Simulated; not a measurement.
# CO on a W(100) slab cut from the Im-3m phase: a line through an energy map, part 3 of 4

Aim: follow the energy of CO on a W(100) slab cut from the Im-3m phase (16 atoms of substrate and one adsorbate in a 2 × 2 cell) along one coordinate, tilt of the C17-O18 axis from the surface normal, with the other held at height of C17 above the plane of W13 = 2.52 Å.

DFT PBE, scalar-relativistic, plane waves, PAW.

### 5 Point (30°, 2.52 Å)

The COD cell was measured well above room temperature, so it is larger than a cold one.

Contents of input.yaml:

```yaml
crystal:
  lattice:
    - [6.3673983408, 0.0, 0.0]
    - [0.0, 6.3673983408, 0.0]
    - [0.0, 0.0, 22.6425775155]
  atoms:
    - { symbol: W, position: [0.25, 0.25, 0.1766583331] }
    - { symbol: W, position: [0.25, 0.75, 0.1766583331] }
    - { symbol: W, position: [0.75, 0.25, 0.1766583331] }
    - { symbol: W, position: [0.75, 0.75, 0.1766583331] }
    - { symbol: W, position: [0.0, 0.0, 0.2469617067] }
    - { symbol: W, position: [0.0, 0.5, 0.2469617067] }
    - { symbol: W, position: [0.5, 0.0, 0.2469617067] }
    - { symbol: W, position: [0.5, 0.5, 0.2469617067] }
    - { symbol: W, position: [0.25, 0.25, 0.3202031065] }
    - { symbol: W, position: [0.25, 0.75, 0.3202031065] }
    - { symbol: W, position: [0.75, 0.25, 0.3202031065] }
    - { symbol: W, position: [0.75, 0.75, 0.3202031065] }
    - { symbol: W, position: [0.0, 0.0, 0.3816958343] }
    - { symbol: W, position: [0.0, 0.5, 0.3816958343] }
    - { symbol: W, position: [0.5, 0.0, 0.3816958343] }
    - { symbol: W, position: [0.5, 0.5, 0.3816958343] }
    - { symbol: C, position: [0.0, 0.0, 0.4929905841] }
    - { symbol: O, position: [0.0644096554, 0.0644096554, 0.5373578594] }
basis:
  ecutwfc: 420
kpoints:
  mp_grid: { grid: [4, 4, 1] }
hamiltonian:
  xc: pbe
  pseudopotentials: { kind: paw, paw: { folder: soft_1 } }
scf:
  occupations: { method: gaussian, width: 0.1 }
output:
  forces: true
  eigenvalues: true
efield:
  axis: 3
  dipole_correction: true
  ramp_width: 0.04
```

Started as:

```
$ dft run input.yaml --threads 8 --pin off --max-ram 22528MiB --backend cpu --events-out ev --progress --plain --runs-dir out
```

The log of the run:

```text
Warning: RAYON_NUM_THREADS=8 ignored (pool sized by the plan → 8); use --threads N
Engine: dft, aarch64-unknown-linux-gnu
Pseudopotentials: kind: paw
Pseudopotential: W, paw, valence charge 14, recommended cutoff 420 eV (normal), <dir>
Pseudopotential: C, paw, valence charge 4, recommended cutoff 420 eV (normal), <dir>
Pseudopotential: O, paw, valence charge 6, recommended cutoff 420 eV (normal), <dir>
Functional definition: PBE
  parameter kappa = 0.804
  parameter beta = 0.06672455060314922
  exchange = pbe_x(kappa = kappa, mu = beta*pi^2/3)
  correlation = pbe_c(beta = beta)
Crystal: 18 atoms, lattice volume = 918.015 Å³
Basis set: ecut = 420 eV, 17927 PW (Γ), exchange–correlation on 90×90×320 points (8 copies of the dense FFT grid, shifted against one another)
Bands: 141, of which v1, the nominal top of the filled ones, is band 117 counted from 1 (116 counted from 0)
Symmetry: 2 space group operations
Space group: Cm (ITA 8), of the structure as read, at distance tolerance 9.7e-5 Å
k-points: 7 of 16 (time reversal used)
Non-local potential: W, projectors of the file, l = 0: 3, l = 1: 2, l = 2: 2, l = 3: 1
Non-local potential: C, projectors of the file, l = 0: 2, l = 1: 2, l = 2: 1
Non-local potential: O, projectors of the file, l = 0: 2, l = 1: 2, l = 2: 1
PAW form: soft (Blöchl's): semilocal exchange-correlation on the pseudo side does not see the compensation charge
PAW one-centre angular grid: W, 590 points (default); XC on 64 Gauss nodes
PAW one-centre angular grid: C, 110 points (default); XC on 64 Gauss nodes
PAW one-centre angular grid: O, 110 points (default); XC on 64 Gauss nodes
Initial density: superposition of atomic densities (neutral atoms: chi_scale 0, normalization atom)
Initial wavefunctions: pseudopotential atomic-orbital guess
Functional: x = pbe(κ = 0.804, μ = 0.2195149727645171), c = pbe(β = 0.06672455060314922)
SCF iter   1: F=—  HF=-166985.271909 eV  |F-HF|=—  |Δ(HF+E_count)|=         —  Δρ=4.78e-2  dr2=1.19e2  ethr=3.10e-3  p=-0.000 e·Å  D=-1.24e-7 V/Å  ΔV_dip=0.00 eV  dr2_dipole=5.20e0  V_vac-E_F(+/−)=6.81/6.81 eV  ⟨swp⟩=8.0  Hψ=4727  notcnv=0
efield: sawtooth ramp at fractional position 0.8370 (placed from the atoms, in the widest stretch of the axis that holds none; the zero of the levels goes with the place), width 0.0400; the density the first Hamiltonian is built on has a dipole p = -0.000 e·Å; the dipole correction subtracts the counter field D = -1.24e-7 V/Å, which shifts the + side's vacuum level by +0.00 eV against the − side's; the planar-averaged density in the ramp window peaks in size at 3.4e-7 e/Å³
preconditioner: auto → LDOS  [metal: Δε(μ)=0.057 eV  Ē_g=5.071 eV  σ=0.100 eV  W_gap=0.32  n_scr=146 (ndim 8)  ℏωp=12.5 eV  f_vac=0.583  D(μ)=16.68/eV (n_scr^D=92)  β→1.0]
SCF iter   2: F=—  HF=-166979.614573 eV  |F-HF|=—  |Δ(HF+E_count)|=    5.66e0  Δρ=4.28e-2  dr2=1.10e2  ethr=3.10e-3  p=0.031 e·Å  D=6.09e-3 V/Å  ΔV_dip=-0.14 eV  dr2_dipole=4.47e-2  V_vac-E_F(+/−)=2.67/2.81 eV  ⟨swp⟩=4.7  Hψ=2493  notcnv=0  defer=105
SCF iter   3: F=—  HF=-166971.463594 eV  |F-HF|=—  |Δ(HF+E_count)|=    8.15e0  Δρ=7.88e-3  dr2=4.84e0  ethr=3.10e-3  p=-0.004 e·Å  D=-7.00e-4 V/Å  ΔV_dip=0.02 eV  dr2_dipole=2.19e-4  V_vac-E_F(+/−)=4.83/4.82 eV  ⟨swp⟩=4.0  Hψ=2240  notcnv=0  defer=90
SCF iter   4: F=—  HF=-166971.088671 eV  |F-HF|=—  |Δ(HF+E_count)|=   3.75e-1  Δρ=2.83e-3  dr2=1.94e-1  ethr=2.07e-3  p=-0.016 e·Å  D=-3.24e-3 V/Å  ΔV_dip=0.07 eV  dr2_dipole=2.45e-5  V_vac-E_F(+/−)=4.40/4.33 eV  ⟨swp⟩=2.3  Hψ=1316  notcnv=0  defer=100
SCF iter   5: F=—  HF=-166971.070491 eV  |F-HF|=—  |Δ(HF+E_count)|=   1.82e-2  Δρ=1.05e-3  dr2=2.00e-2  ethr=8.29e-5  p=-0.009 e·Å  D=-1.81e-3 V/Å  ΔV_dip=0.04 eV  dr2_dipole=1.44e-3  V_vac-E_F(+/−)=4.21/4.17 eV  ⟨swp⟩=3.1  Hψ=1503  notcnv=0  defer=100
SCF iter   6: F=—  HF=-166971.072534 eV  |F-HF|=—  |Δ(HF+E_count)|=   2.04e-3  Δρ=3.61e-4  dr2=6.52e-3  ethr=8.53e-6  p=-0.011 e·Å  D=-2.21e-3 V/Å  ΔV_dip=0.05 eV  dr2_dipole=1.08e-3  V_vac-E_F(+/−)=4.21/4.16 eV  ⟨swp⟩=2.0  Hψ=1269  notcnv=0  defer=100
SCF iter   7: F=—  HF=-166971.072594 eV  |F-HF|=—  |Δ(HF+E_count)|=   6.06e-5  Δρ=1.27e-4  dr2=5.29e-4  ethr=2.79e-6  p=-0.014 e·Å  D=-2.80e-3 V/Å  ΔV_dip=0.06 eV  dr2_dipole=6.12e-5  V_vac-E_F(+/−)=4.21/4.15 eV  ⟨swp⟩=2.0  Hψ=1210  notcnv=0  defer=100
SCF iter   8: F=—  HF=-166971.072643 eV  |F-HF|=—  |Δ(HF+E_count)|=   4.90e-5  Δρ=4.02e-5  dr2=4.54e-5  ethr=2.26e-7  p=-0.015 e·Å  D=-2.99e-3 V/Å  ΔV_dip=0.07 eV  dr2_dipole=1.26e-6  V_vac-E_F(+/−)=4.22/4.15 eV  ⟨swp⟩=2.1  Hψ=1352  notcnv=0  defer=100
SCF iter   9: F=—  HF=-166971.072264 eV  |F-HF|=—  |Δ(HF+E_count)|=   3.80e-4  Δρ=1.70e-5  dr2=9.74e-6  ethr=1.94e-8  p=-0.015 e·Å  D=-3.01e-3 V/Å  ΔV_dip=0.07 eV  dr2_dipole=1.20e-6  V_vac-E_F(+/−)=4.22/4.15 eV  ⟨swp⟩=2.4  Hψ=1534  notcnv=0  defer=100
SCF iter  10: F=—  HF=-166971.072266 eV  |F-HF|=—  |Δ(HF+E_count)|=   1.98e-6  Δρ=7.23e-6  dr2=1.08e-6  ethr=4.16e-9  p=-0.015 e·Å  D=-3.01e-3 V/Å  ΔV_dip=0.07 eV  dr2_dipole=1.27e-8  V_vac-E_F(+/−)=4.22/4.15 eV  ⟨swp⟩=2.1  Hψ=1259  notcnv=0  defer=100
SCF iter  11: F=—  HF=-166971.072266 eV  |F-HF|=—  |Δ(HF+E_count)|=   3.17e-7  Δρ=2.59e-6  dr2=1.43e-7  ethr=4.63e-10  p=-0.015 e·Å  D=-3.02e-3 V/Å  ΔV_dip=0.07 eV  dr2_dipole=1.93e-9  V_vac-E_F(+/−)=4.22/4.15 eV  ⟨swp⟩=2.0  Hψ=1304  notcnv=0  defer=100
SCF iter  12: F=-166971.072266 eV  HF=-166971.072266 eV  |F-HF|=2.22e-8  |Δ(HF+E_count)|=   1.41e-7  Δρ=1.14e-6  dr2=3.17e-8  ethr=4.27e-11  p=-0.015 e·Å  D=-3.02e-3 V/Å  ΔV_dip=0.07 eV  dr2_dipole=4.57e-10  V_vac-E_F(+/−)=4.22/4.15 eV  ⟨swp⟩=19.0  Hψ=5116  notcnv=0
SCF 1 converged in 12 iterations: F = -166971.072266 eV  dr2 = 3.17e-8
SCF converged after 12 iterations
Free energy (F): -166971.072266 eV
Harris-Foulkes:  -166971.072266 eV  (|F-HF|=2.22e-8)
Internal energy: -166970.938498 eV  (E = F + TS)
E sigma→0 (E₀):  -166971.005382 eV
Entropy (-TS):   -0.133768 eV (-7.432 meV/atom)
Fermi energy:    3.424339 eV
Dipole field:    D = -0.003029 V/Å  (p = -0.015369 e·Å, saw-weighted, corrected)
Work function:   Φ+ = 4.2182 eV   Φ− = 4.1496 eV
Levels:          The Fermi level and band energies are counted from a zero that moves with the ramp; work functions are not
--- Per-component energies (eV) ---
  E_band       = -5551.937627
  E_kinetic    = 6953.231713
  E_local      = -232408.470522  (includes V_loc(G=0)·N_el)
  E_nonlocal   = -318.451801
  E_hartree    = 113337.915673
  E_xc         = -4367.766618
  E_vxc        = -3805.045165  (∫ρ·V_xc dr)
  E_paw        = -137506.178525  (= ΣΔE_a)
  E_vpaw       = -2648.006049  (= ΣTr[D̂ρ^β])
  E_aug_tail   = 0.003180  (compensation charges beyond the density's cutoff)
  E_efield     = 0.000023  (sawtooth field / dipole correction)
  E_vefield    = -1.050435  (∫n·V_field dr)
  E_ewald      = 87338.778380
  E_smearing   = -0.133768  (= −TS)
  E_closure    = -0.000000  (closes the sum)
  Σ components = -166971.072266   (vs F -166971.072266, Δ=0.00e0)
--- Forces (eV/Å), atoms counted from 1 ---
  atom   1  W     -0.00330979    -0.00330979     2.04121224
  atom   2  W      0.01055545    -0.00187232     2.03638817
  atom   3  W     -0.00187232     0.01055545     2.03638817
  atom   4  W     -0.00907649    -0.00907649     2.03410092
  atom   5  W      0.01267420     0.01267420    -2.14465413
  atom   6  W      0.00144757    -0.00424104    -2.06532132
  atom   7  W     -0.00424104     0.00144757    -2.06532132
  atom   8  W     -0.00188376    -0.00188376    -2.04616362
  atom   9  W      0.08848540     0.08848540    -0.08732363
  atom  10  W      0.11773311    -0.11049073    -0.07634115
  atom  11  W     -0.11049073     0.11773311    -0.07634115
  atom  12  W     -0.11775210    -0.11775210    -0.03115915
  atom  13  W     -0.25852135    -0.25852135     2.31002834
  atom  14  W     -0.01826930     0.03361369     0.04427294
  atom  15  W      0.03361369    -0.01826930     0.04427294
  atom  16  W      0.04670741     0.04670741    -0.28532871
  atom  17  C      0.88463300     0.88463300    -1.03778011
  atom  18  O     -0.67043874    -0.67043874    -0.63086389
  max |Σ_I F_I| component: 6.55e-5 eV/Å
--- Band table (eV; the first three rows and the last of 7) ---
  k-point 0: bands = ["-70.3991", "-70.3392", "-70.3373", "-70.3211", "-70.3206", "-70.3156", "-70.3131", "-70.3016", "-70.2535", "-70.2123", "-70.2111", "-70.2006", "-70.1655", "-70.1426", "-70.1297", "-70.0861", "-35.1295", "-35.1203", "-35.1196", "-35.1082", "-35.0860", "-35.0852", "-34.8430", "-34.8003", "-34.7996", "-34.7756", "-34.7755", "-34.7666", "-34.7662", "-34.7504", "-34.7414", "-34.7339", "-34.6294", "-34.5860", "-34.5422", "-34.5415", "-34.4965", "-34.4507", "-34.4504", "-34.4194", "-34.4149", "-34.3760", "-34.3751", "-34.3730", "-34.3727", "-34.3395", "-34.3390", "-34.3072", "-34.3068", "-34.2748", "-34.2463", "-34.2251", "-34.2233", "-34.1969", "-34.1964", "-34.1111", "-34.0670", "-34.0432", "-33.9658", "-33.9655", "-33.9579", "-33.9573", "-33.9322", "-33.9307", "-21.0575", "-6.4302", "-4.8276", "-3.8534", "-3.7958", "-2.8617", "-2.2478", "-1.9957", "-1.9947", "-1.8690", "-1.8670", "-1.5281", "-1.4116", "-1.3676", "-1.0644", "-0.6097", "-0.5182", "-0.4434", "-0.4433", "-0.3149", "0.0896", "0.3776", "0.3776", "0.7763", "0.7973", "0.8066", "0.8078", "0.9752", "0.9796", "1.1069", "1.1075", "1.1857", "1.1969", "1.2006", "1.2578", "2.1663", "2.1694", "2.6830", "2.6830", "2.7253", "2.7319", "2.8391", "2.8404", "2.8930", "2.8948", "2.9437", "2.9686", "3.1221", "3.1499", "3.2008", "3.2900", "3.2904", "3.6523", "3.7563", "4.0069", "4.2893", "4.3985", "4.4052", "4.5250", "4.5533", "4.6832", "4.7174", "4.9824", "4.9847", "5.1331", "5.2850", "5.3328", "5.3851", "5.4277", "5.6169", "5.8438", "6.0151", "6.0153", "6.1195", "6.1420", "6.1833", "6.1881"]
  k-point 1: bands = ["-70.3929", "-70.3529", "-70.3380", "-70.3206", "-70.3197", "-70.3142", "-70.3070", "-70.2985", "-70.2522", "-70.2250", "-70.2106", "-70.2022", "-70.1572", "-70.1441", "-70.1225", "-70.0913", "-35.1052", "-35.0925", "-35.0842", "-35.0761", "-35.0566", "-35.0415", "-34.9050", "-34.8426", "-34.8288", "-34.8164", "-34.8056", "-34.7769", "-34.7499", "-34.7434", "-34.7225", "-34.7063", "-34.6541", "-34.6054", "-34.5427", "-34.5391", "-34.5252", "-34.5026", "-34.4688", "-34.4547", "-34.4376", "-34.4152", "-34.3783", "-34.3697", "-34.3640", "-34.3100", "-34.2957", "-34.2763", "-34.2741", "-34.2585", "-34.2340", "-34.2328", "-34.2276", "-34.2077", "-34.1486", "-34.0753", "-34.0729", "-34.0190", "-33.9804", "-33.9738", "-33.9684", "-33.9576", "-33.9537", "-33.9443", "-21.0575", "-6.4291", "-4.4991", "-3.8514", "-3.7972", "-2.8245", "-2.4861", "-2.1004", "-1.7368", "-1.6586", "-1.5492", "-1.3128", "-1.2780", "-1.2105", "-0.8875", "-0.8386", "-0.4366", "-0.4078", "-0.3233", "-0.2942", "0.1825", "0.2895", "0.3533", "0.5729", "0.6741", "0.7604", "0.8575", "0.8645", "0.8861", "0.9636", "1.0610", "1.1801", "1.1886", "1.3459", "1.9211", "1.9509", "1.9564", "2.1397", "2.1893", "2.4902", "2.5502", "2.7743", "2.8373", "2.8602", "2.9061", "2.9900", "3.0949", "3.1641", "3.2171", "3.2913", "3.3731", "3.4640", "3.5229", "3.6105", "3.7584", "3.7962", "3.9741", "4.0396", "4.2094", "4.4368", "4.5597", "4.6209", "4.9217", "5.0208", "5.0840", "5.1083", "5.1942", "5.2726", "5.3141", "5.4225", "5.4573", "5.5270", "5.5715", "5.6514", "5.7603", "5.9202", "5.9634"]
  k-point 2: bands = ["-70.3799", "-70.3710", "-70.3376", "-70.3210", "-70.3170", "-70.3169", "-70.3015", "-70.2950", "-70.2458", "-70.2418", "-70.2092", "-70.2037", "-70.1494", "-70.1481", "-70.1077", "-70.1035", "-35.0684", "-35.0650", "-35.0143", "-35.0096", "-35.0082", "-35.0032", "-34.9276", "-34.9243", "-34.8957", "-34.8864", "-34.8399", "-34.8390", "-34.7442", "-34.7385", "-34.6667", "-34.6650", "-34.6618", "-34.6545", "-34.5625", "-34.5618", "-34.4828", "-34.4769", "-34.4738", "-34.4696", "-34.4457", "-34.4425", "-34.4338", "-34.4321", "-34.3508", "-34.3498", "-34.2721", "-34.2670", "-34.2440", "-34.2390", "-34.2353", "-34.2295", "-34.1714", "-34.1685", "-34.0884", "-34.0830", "-34.0424", "-34.0368", "-34.0016", "-33.9900", "-33.9839", "-33.9819", "-33.9522", "-33.9463", "-21.0575", "-6.4281", "-3.8882", "-3.7996", "-3.6028", "-3.5797", "-2.7014", "-1.8594", "-1.7498", "-1.0938", "-1.0508", "-1.0163", "-1.0126", "-0.9755", "-0.8719", "-0.6328", "-0.6179", "-0.2991", "-0.2946", "-0.2397", "-0.1947", "-0.1735", "-0.1427", "0.5855", "0.5987", "0.7373", "0.7385", "1.1739", "1.1767", "1.2686", "1.2699", "1.3991", "1.4187", "1.4346", "1.4384", "1.7550", "1.7595", "1.9715", "2.0956", "2.1662", "2.2261", "2.4528", "2.4550", "2.6047", "2.6863", "2.8826", "3.0115", "3.1890", "3.2456", "3.2676", "3.2719", "3.3082", "3.3094", "3.4149", "3.4243", "3.8135", "4.1462", "4.2161", "4.2324", "4.2744", "4.2843", "4.4377", "4.5890", "4.7041", "4.8515", "4.8946", "5.0966", "5.1327", "5.2264", "5.2490", "5.3537", "5.5987", "5.7257", "5.7965", "5.7992", "5.8105", "5.8594"]
  k-point 6: bands = ["-70.3660", "-70.3599", "-70.3598", "-70.3456", "-70.3056", "-70.3034", "-70.3031", "-70.2934", "-70.2344", "-70.2341", "-70.2267", "-70.2223", "-70.1381", "-70.1373", "-70.1122", "-70.1073", "-34.9599", "-34.9598", "-34.9521", "-34.9521", "-34.9508", "-34.9470", "-34.9456", "-34.9363", "-34.8797", "-34.8796", "-34.8777", "-34.8728", "-34.7558", "-34.7549", "-34.7523", "-34.7416", "-34.6754", "-34.6747", "-34.6695", "-34.6685", "-34.5379", "-34.5374", "-34.5356", "-34.5310", "-34.4053", "-34.4030", "-34.4021", "-34.3987", "-34.2688", "-34.2686", "-34.2557", "-34.2544", "-34.2540", "-34.2492", "-34.2481", "-34.2433", "-34.1574", "-34.1571", "-34.1529", "-34.1389", "-34.0162", "-34.0095", "-34.0089", "-34.0075", "-33.9545", "-33.9533", "-33.9435", "-33.9419", "-21.0575", "-6.4272", "-3.8668", "-3.8018", "-2.9302", "-2.5266", "-2.5235", "-2.5226", "-2.2408", "-0.7137", "-0.7058", "-0.7057", "-0.6228", "-0.0377", "-0.0368", "-0.0356", "-0.0217", "0.0220", "0.0266", "0.0284", "0.2010", "0.2076", "0.2164", "0.2174", "0.2254", "0.7645", "0.7699", "0.7702", "0.7757", "0.8061", "0.8091", "0.8143", "0.8940", "1.0698", "1.0762", "1.0769", "1.0778", "1.6048", "1.6053", "1.6053", "1.6138", "1.9890", "1.9898", "1.9968", "2.0057", "2.7038", "2.7068", "2.7212", "2.7298", "3.2356", "3.2527", "3.3116", "3.3377", "3.4063", "3.4079", "3.4216", "3.4344", "3.7768", "3.7815", "3.8769", "4.1178", "4.4678", "4.4866", "4.5797", "4.8778", "4.9834", "4.9838", "4.9848", "5.0928", "5.6025", "5.7834", "5.9286", "5.9325", "5.9332", "5.9369", "5.9540", "5.9843"]
```

It took 29 s on 8 threads of Arm Neoverse N1, shared host; peak memory 3.4 GiB.

Read from this run: work function 4.22 eV (top face), 4.15 eV (bottom face); dipole along +c -0.015 e·Å per cell.

[end of part 3 of 4]
